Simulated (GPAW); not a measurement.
The system is Sn3Te.

```
Te Sn
1.0
     4.86562    0.00000    0.00000
     0.00000    4.86562    0.00000
     0.00000    0.00000    4.86562
Te Sn
1 3
Direct
  0.00000 0.00000 0.00000
  0.00000 0.50000 0.50000
  0.50000 0.00000 0.50000
  0.50000 0.50000 0.00000
```

The cell comes from a database or a generator and needn't be the stable form of this composition.

* Program: GPAW 26.7.0
* Task: relaxation of cell and atoms
* Functional: PBEsol
* Potentials or basis: PAW data sets generated in the run's folder for this functional
* Cutoff: 600 eV
* Basis: pw
* k mesh: 6 × 6 × 6
* Occupations: fermi-dirac, width 0.05 eV
* Spin: no spin polarisation

At the start: pressure -2.6 GPa; volume 28.80 Å³/atom.

Task: Where does the relaxation end?

Result: Over 4 steps the energy falls by 13.3 meV/atom and the volume is 27.18 Å³/atom (-5.6 %); space group Pm-3m (No. 221, to 0.05 Å).

Step by step:
```
step  energy change (eV)  largest force (eV/Å)  pressure (GPa)  volume (Å³)
   1              0.0000                0.0000           -2.60       115.19
   2             -0.0088                0.0000           -2.40       114.62
   3             -0.0530                0.0000            0.16       108.36
   4             -0.0532                0.0000           -0.01       108.71
```

Final structure:
```
Te Sn
1.0
     4.77268    0.00000    0.00000
     0.00000    4.77268    0.00000
     0.00000    0.00000    4.77268
Te Sn
1 3
Direct
  0.00000 0.00000 0.00000
  0.00000 0.50000 0.50000
  0.50000 0.00000 0.50000
  0.50000 0.50000 0.00000
```

Caveat: the real-space grid changes only in steps as the cell moves.

Timing: the PBEsol cell relaxation behind this (4 atoms in its input) needed 2.4 min on one thread of Arm Neoverse V2. The host was shared, so the time is rough.
